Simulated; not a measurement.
# C2H3F2Si radical: one molecule under many settings

Aim: run C2H3F2Si radical under a spread of inputs, and see what each costs and gives.

Method: the settings change from run to run; program: unnamed code, Gaussian basis.

## Step 1: The geometry

An earlier PBE0-D4 in a triple-zeta def2 set relaxation fixed the geometry.

SMILES `C=C[Si](F)F`, 8 atoms, charge 0, spin multiplicity 2.

Atoms are counted from 1 here; the program's logs count them from 0.

Bond lengths: C1–C2 1.332 Å, C1–H6 1.086 Å, C1–H7 1.086 Å, C2–Si3 1.847 Å, C2–H8 1.088 Å, Si3–F4 1.596 Å, Si3–F5 1.596 Å. Angles: C2–C1–H6 121.8°, C2–C1–H7 121.8°, H6–C1–H7 116.4°, C1–C2–Si3 121.8°, C1–C2–H8 119.7°, Si3–C2–H8 118.4°, C2–Si3–F4 108.5°, C2–Si3–F5 110.1°, F4–Si3–F5 107.1°.

## Step 2: RPA/pcseg-2

This run has atoms shaken by 0.15 Å, a point charge of 1.00 e beside it, correlated electrons set to outside_noble_gas, high accuracy.

in.yaml reads:

```yaml
crystal:
  periodic: [false, false, false]
  atoms:
    - {symbol: C, position_ang: [-0.892440, -0.835304, 0.358007]}
    - {symbol: C, position_ang: [0.105549, -0.670007, -0.438653]}
    - {symbol: Si, position_ang: [1.674907, 0.496774, -0.021025]}
    - {symbol: F, position_ang: [0.639725, 1.025457, 1.531656]}
    - {symbol: F, position_ang: [1.991849, 1.544261, -0.624517]}
    - {symbol: H, position_ang: [-1.213679, -0.441163, 1.233074]}
    - {symbol: H, position_ang: [-1.955917, -1.306684, -0.438558]}
    - {symbol: H, position_ang: [0.073372, -0.796721, -1.822292]}
basis:
  gaussian: {orbitals: pcseg-2, point_charges: [{charge: 1.00, position_ang: [6.428, -0.436, 0.175]}]}
magnetization: {spin_polarized: true, initial_magnetization: 1}
hamiltonian: {xc: {name: HF}}
correlation: {method: rpa, electrons: outside_noble_gas}
accuracy: high
```

Started as:

```sh
$ dft run in.yaml --threads 4 --pin off --events-out ev --progress --plain --max-ram 10444MiB
```

Output:

```text
Functional definition: HF
  name "HF"
  cite "Fock, Z. Phys. 61, 126 (1930) doi:10.1007/BF01340294"
  parent pbe
  exchange = exact_x
  correlation = 0
3547 factors; integrals over basis functions are off by at most 2.9e-8 eV
mean field evaluation 1: about -15374.3886 eV, gradient 3.2e1 eV
mean field evaluation 2: about -15374.4009 eV, gradient 3.2e1 eV
mean field evaluation 4: about -15378.9625 eV, gradient 3.6e0 eV
mean field evaluation 8: about -15379.1412 eV, gradient 3.4e-1 eV
mean field evaluation 16: about -15379.1510 eV, gradient 1.2e-1 eV
mean field evaluation 32: about -15379.1339 eV, gradient 2.7e-1 eV
mean field -15379.15957561 eV, -565.1736900348 hartree, gradient 1.9e-8 eV, S^2 0.844299; 3 other end points of the search recorded, 0 dependent functions left out
9 core orbitals not correlated: weight in the atoms' cores, before any rotation towards them, 0.999 or more for the frozen orbitals, at most 0.001 for the correlated occupied ones
reference -15379.15957561 eV, -565.1736900348 hartree; 15, 14 occupied and 172, 173 virtual orbitals, 3547 factors
Total energy: -15407.48978047 eV, -566.2148058605 hartree
```

Wall time 25 s (4 threads of Intel Xeon Platinum 8259CL at 2.50GHz, shared host); peak memory 1.3 GiB.

⟨S²⟩ 0.844.

## Step 3: r2SCANh/aug-cc-pVDZ

This run has charge +1, multiplicity 1, unrestricted orbitals, atoms shaken by 0.15 Å, a grid of angular degree 23, D4 dispersion.

in.yaml reads:

```yaml
crystal:
  periodic: [false, false, false]
  atoms:
    - {symbol: C, position_ang: [-1.072491, -0.480059, 0.158254]}
    - {symbol: C, position_ang: [-0.000475, -0.468087, -0.437200]}
    - {symbol: Si, position_ang: [1.415935, 0.370016, 0.305329]}
    - {symbol: F, position_ang: [1.000138, 1.285106, 1.810611]}
    - {symbol: F, position_ang: [2.050472, 1.654369, -0.692849]}
    - {symbol: H, position_ang: [-1.279960, -0.278676, 1.304590]}
    - {symbol: H, position_ang: [-1.891878, -1.345485, -0.184664]}
    - {symbol: H, position_ang: [0.114345, -0.638718, -1.636517]}
basis:
  gaussian: {orbitals: aug-cc-pVDZ, final_grid: {core_spheres: 8, valence_spheres: 7, degree: 23}}
total_charge: 1
magnetization: {spin_polarized: true, initial_magnetization: 0}
hamiltonian: {xc: {name: r2SCANh}, dispersion: d4}
```

Launched as before.

Output:

```text
Functional definition: r2SCANh
  name "r2SCANh"
  cite "Bursch, Neugebauer, Ehlert & Grimme, J. Chem. Phys. 156, 134105 (2022) doi:10.1063/5.0086040"
  cite "Furness, Kaplan, Ning, Perdew & Sun, J. Phys. Chem. Lett. 11, 8208 (2020) doi:10.1021/acs.jpclett.0c02405"
  cite "Furness, Kaplan, Ning, Perdew & Sun, J. Phys. Chem. Lett. 11, 9248 (2020) doi:10.1021/acs.jpclett.0c03077"
  parent r2scan
  parameter a = 0.1
  parameter k0 = 0.174
  parameter k1 = 0.065
  parameter a1 = 4.9479
  exchange = (1 - a)*r2scan_x(k0 = k0, k1 = k1, a1 = a1) + a*exact_x
  correlation = r2scan_c
1345 factors; their error is unknown
mean field evaluation 1: about -15399.5524 eV, gradient 7.0e1 eV
mean field evaluation 2: about -15328.1951 eV, gradient 1.4e2 eV
mean field evaluation 4: about -15419.2427 eV, gradient 1.5e1 eV
mean field evaluation 8: about -15420.3766 eV, gradient 1.3e-1 eV
mean field evaluation 16: about -15420.3688 eV, gradient 4.4e-4 eV
mean field -15420.36883961 eV, -566.6881025542 hartree, gradient 1.5e-5 eV, S^2 0.000000; 1 other end points of the search recorded, 0 dependent functions left out
reference -15420.36886382 eV, -566.6881034441 hartree; 23, 23 occupied and 123, 123 virtual orbitals, 1345 factors
Total energy: -15420.40383281 eV, -566.6893885305 hartree
```

It took 4.8 s on 4 threads of Intel Xeon Platinum 8259CL at 2.50GHz, shared host; peak memory 0.47 GiB.

⟨S²⟩ 0.000.

## Step 4: PBE-QIDH/STO-3G

This run has atoms shaken by 0.08 Å, a point charge of 0.50 e beside it, the search for lower states set to light.

in.yaml reads:

```yaml
crystal:
  periodic: [false, false, false]
  atoms:
    - {symbol: C, position_ang: [-1.138576, -0.670622, 0.041489]}
    - {symbol: C, position_ang: [-0.027470, -0.440713, -0.666708]}
    - {symbol: Si, position_ang: [1.448189, 0.481030, 0.227842]}
    - {symbol: F, position_ang: [1.059359, 1.039333, 1.577650]}
    - {symbol: F, position_ang: [1.987225, 1.653018, -0.798002]}
    - {symbol: H, position_ang: [-1.202523, -0.384115, 1.186084]}
    - {symbol: H, position_ang: [-1.993068, -1.202508, -0.422233]}
    - {symbol: H, position_ang: [0.166030, -0.757049, -1.449952]}
basis:
  gaussian: {orbitals: STO-3G, point_charges: [{charge: 0.50, position_ang: [5.570, 0.463, -0.955]}]}
magnetization: {spin_polarized: true, initial_magnetization: 1}
hamiltonian: {xc: {name: PBE-QIDH}}
scf: {lower_state_search: light}
output: {forces: true}
```

Same command.

Output:

```text
Functional definition: PBE-QIDH
  name "PBE-QIDH"
  cite "Brémond, Sancho-García, Pérez-Jiménez & Adamo, J. Chem. Phys. 141, 031101 (2014) doi:10.1063/1.4890314"
  cite "Perdew, Burke & Ernzerhof, Phys. Rev. Lett. 77, 3865 (1996) doi:10.1103/PhysRevLett.77.3865"
  parameter a = 3^(-1/3)
  parameter c = 1/3
  exchange = (1 - a)*pbe_x + a*exact_x
  correlation = (1 - c)*pbe_c + c*(mp2_os + mp2_ss)
418 factors; integrals over basis functions are off by at most 3.5e-5 eV
mean field evaluation 1: about -15211.6226 eV, gradient 1.5e1 eV
mean field evaluation 2: about -15211.6785 eV, gradient 1.5e1 eV
mean field evaluation 4: about -15213.9724 eV, gradient 1.2e0 eV
mean field evaluation 8: about -15214.0046 eV, gradient 1.8e-1 eV
mean field evaluation 16: about -15214.0149 eV, gradient 6.1e-3 eV
mean field evaluation 32: about -15213.3969 eV, gradient 3.3e0 eV
mean field -15214.01487299 eV, -559.1047341529 hartree, gradient 8.5e-6 eV, S^2 0.799704; 2 other end points of the search recorded, 0 dependent functions left out
9 core orbitals not correlated: weight in the atoms' cores, before any rotation towards them, 1.000 or more for the frozen orbitals, at most 0.000 for the correlated occupied ones
reference -15214.01487883 eV, -559.1047343675 hartree; 15, 14 occupied and 8, 9 virtual orbitals, 418 factors
second order -5.73353398 eV of doubles, -0.00000000 eV of singles
the calculation of the forces begins
Total energy: -15215.92605683 eV, -559.1749688632 hartree
Atom 0 at    -1.138576    -0.670622     0.041489 Å, force     1.433861     0.387498     0.758137 eV/Å
Atom 1 at    -0.027470    -0.440713    -0.666708 Å, force    -3.646546     7.378412    19.469330 eV/Å
Atom 2 at     1.448189     0.481030     0.227842 Å, force     1.305844    -3.759361    -6.160008 eV/Å
Atom 3 at     1.059359     1.039333     1.577650 Å, force    -1.826985     2.563812     4.550802 eV/Å
Atom 4 at     1.987225     1.653018    -0.798002 Å, force    -0.427716     0.056241     0.633220 eV/Å
Atom 5 at    -1.202523    -0.384115     1.186084 Å, force    -0.229302    -0.453636    -3.123337 eV/Å
Atom 6 at    -1.993068    -1.202508    -0.422233 Å, force     0.232380     0.144334     0.651804 eV/Å
Atom 7 at     0.166030    -0.757049    -1.449952 Å, force     3.154468    -6.343502   -16.755558 eV/Å
Dipole moment:    -0.031495    -0.179348     0.106121 e Å
```

Wall time 2.6 s (4 threads of Intel Xeon Platinum 8259CL at 2.50GHz, shared host).

Largest force 21.137 eV/Å, dipole 1.01 D, ⟨S²⟩ 0.800.

## Step 5: BHLYP/6-31G

Set apart from the defaults: multiplicity 4, atoms shaken by 0.03 Å, D3(BJ) with three-body dispersion, the search for lower states set to off.

in.yaml reads:

```yaml
crystal:
  periodic: [false, false, false]
  atoms:
    - {symbol: C, position_ang: [-1.138297, -0.663373, 0.141311]}
    - {symbol: C, position_ang: [0.018290, -0.374794, -0.535490]}
    - {symbol: Si, position_ang: [1.427653, 0.490358, 0.249949]}
    - {symbol: F, position_ang: [1.036668, 1.137243, 1.616292]}
    - {symbol: F, position_ang: [1.989332, 1.628444, -0.717282]}
    - {symbol: H, position_ang: [-1.256153, -0.341614, 1.118179]}
    - {symbol: H, position_ang: [-1.891151, -1.121279, -0.299284]}
    - {symbol: H, position_ang: [0.013115, -0.710925, -1.648496]}
basis:
  gaussian: {orbitals: 6-31G}
magnetization: {spin_polarized: true, initial_magnetization: 3}
hamiltonian: {xc: {name: BHLYP}, dispersion: d3bjatm}
scf: {lower_state_search: off}
output: {forces: true}
```

Launched as before.

Output:

```text
Functional definition: BHLYP
  name "BHLYP"
  cite "Becke, J. Chem. Phys. 98, 1372 (1993) doi:10.1063/1.464304"
  cite "Becke, Phys. Rev. A 38, 3098 (1988) doi:10.1103/PhysRevA.38.3098"
  cite "Lee, Yang & Parr, Phys. Rev. B 37, 785 (1988) doi:10.1103/PhysRevB.37.785"
  parameter a = 0.5
  exchange = (1 - a)*b88_x + a*exact_x
  correlation = lyp_c
these checks for a lower state are left out or cut short: stability, starts, cluster_reference, orbital_swaps, neighbouring_geometries, increment
641 factors; integrals over basis functions are off by at most 2.5e-4 eV
mean field evaluation 1: about -15420.1161 eV, gradient 3.0e1 eV
mean field evaluation 2: about -15420.8235 eV, gradient 3.0e1 eV
mean field evaluation 4: about -15423.7686 eV, gradient 1.2e0 eV
mean field evaluation 8: about -15423.7871 eV, gradient 7.2e-2 eV
mean field evaluation 16: about -15423.7872 eV, gradient 1.0e-4 eV
mean field -15423.78719201 eV, -566.8137246880 hartree, gradient 9.8e-6 eV, S^2 3.758669; 0 other end points of the search recorded, 0 dependent functions left out
the calculation of the forces begins
reference -15423.78733355 eV, -566.8137298894 hartree; 25, 22 occupied and 30, 33 virtual orbitals, 641 factors
Total energy: -15424.01829758 eV, -566.8222176610 hartree
Atom 0 at    -1.138297    -0.663373     0.141311 Å, force    -2.791635     0.145351     4.195270 eV/Å
Atom 1 at     0.018290    -0.374794    -0.535490 Å, force     4.745054     0.087381    -6.218201 eV/Å
Atom 2 at     1.427653     0.490358     0.249949 Å, force     2.200893    -4.254238    -2.119157 eV/Å
Atom 3 at     1.036668     1.137243     1.616292 Å, force    -1.715114     2.052600     4.037220 eV/Å
Atom 4 at     1.989332     1.628444    -0.717282 Å, force     0.880260     2.479556    -1.960179 eV/Å
Atom 5 at    -1.256153    -0.341614     1.118179 Å, force    -0.477046     0.490595     1.654051 eV/Å
Atom 6 at    -1.891151    -1.121279    -0.299284 Å, force    -3.428686    -2.117685    -1.805728 eV/Å
Atom 7 at     0.013115    -0.710925    -1.648496 Å, force     0.586275     1.116440     2.216724 eV/Å
Dipole moment:    -0.325791    -0.545105    -0.176159 e Å
Checks for a lower state left out: stability, starts, cluster_reference, orbital_swaps, neighbouring_geometries, increment
```

Wall time 1.1 s (4 threads of Intel Xeon Platinum 8259CL at 2.50GHz, shared host).

Largest force 7.822 eV/Å, dipole 3.17 D, ⟨S²⟩ 3.759.

## Step 6: B97/def2-SVPD

Options: a grid of angular degree 11.

in.yaml reads:

```yaml
crystal:
  periodic: [false, false, false]
  atoms:
    - {symbol: C, position_ang: [-1.125854, -0.644557, 0.132289]}
    - {symbol: C, position_ang: [-0.017634, -0.379386, -0.556697]}
    - {symbol: Si, position_ang: [1.439268, 0.446403, 0.222648]}
    - {symbol: F, position_ang: [0.971235, 1.111340, 1.596493]}
    - {symbol: F, position_ang: [1.967400, 1.625242, -0.714320]}
    - {symbol: H, position_ang: [-1.240044, -0.345155, 1.169551]}
    - {symbol: H, position_ang: [-1.968818, -1.162910, -0.315654]}
    - {symbol: H, position_ang: [0.066547, -0.708178, -1.590010]}
basis:
  gaussian: {orbitals: def2-SVPD, final_grid: {core_spheres: 5, valence_spheres: 4, degree: 11}}
magnetization: {spin_polarized: true, initial_magnetization: 1}
hamiltonian: {xc: {name: B97}}
output: {forces: true}
```

Launched as before.

Output:

```text
Functional definition: B97
  name "B97"
  cite "Becke, J. Chem. Phys. 107, 8554 (1997) doi:10.1063/1.475007"
  parameter cx = 0.1943
  parameter cx0 = 0.8094
  parameter cx1 = 0.5073
  parameter cx2 = 0.7481
  parameter css0 = 0.1737
  parameter css1 = 2.3487
  parameter css2 = -2.4868
  parameter cos0 = 0.9454
  parameter cos1 = 0.7471
  parameter cos2 = -4.5961
  exchange = spin_sum(e_x_unif_s*poly(b97_u_x, cx0, cx1, cx2)) + cx*exact_x
  correlation = spin_sum(e_c_pw_same_spin*poly(b97_u_same, css0, css1, css2))
      + integral(e_c_pw_opposite_spin*poly(b97_u_opposite, cos0, cos1, cos2))
1137 factors; their error is unknown
mean field evaluation 1: about -15413.1957 eV, gradient 4.7e1 eV
mean field evaluation 2: about -15386.4212 eV, gradient 7.9e1 eV
mean field evaluation 4: about -15423.6316 eV, gradient 8.9e0 eV
mean field evaluation 8: about -15424.0067 eV, gradient 9.3e-2 eV
mean field evaluation 16: about -15424.0884 eV, gradient 2.1e-3 eV
mean field -15424.08838356 eV, -566.8247932733 hartree, gradient 7.6e-5 eV, S^2 0.751819; 0 other end points of the search recorded, 0 dependent functions left out
the calculation of the forces begins
reference -15424.08841501 eV, -566.8247944288 hartree; 24, 23 occupied and 110, 111 virtual orbitals, 1137 factors
Total energy: -15424.08841501 eV, -566.8247944288 hartree
Atom 0 at    -1.125854    -0.644557     0.132289 Å, force    -0.498345     0.049531     0.187211 eV/Å
Atom 1 at    -0.017634    -0.379386    -0.556697 Å, force     0.325768     0.004830    -0.195073 eV/Å
Atom 2 at     1.439268     0.446403     0.222648 Å, force     0.346947    -1.654274    -0.219076 eV/Å
Atom 3 at     0.971235     1.111340     1.596493 Å, force    -0.413156     0.679034     1.337524 eV/Å
Atom 4 at     1.967400     1.625242    -0.714320 Å, force     0.455072     1.138896    -1.012660 eV/Å
Atom 5 at    -1.240044    -0.345155     1.169551 Å, force    -0.125931    -0.016986     0.392992 eV/Å
Atom 6 at    -1.968818    -1.162910    -0.315654 Å, force    -0.194228    -0.175722    -0.162165 eV/Å
Atom 7 at     0.066547    -0.708178    -1.590010 Å, force     0.103873    -0.025309    -0.328752 eV/Å
Dipole moment:    -0.263565    -0.389307    -0.121840 e Å
```

It took 2.6 s on 4 threads of Intel Xeon Platinum 8259CL at 2.50GHz, shared host; peak memory 0.37 GiB.

Largest force 1.704 eV/Å, dipole 2.33 D, ⟨S²⟩ 0.752.

(Part 1 of 2 ends here.)
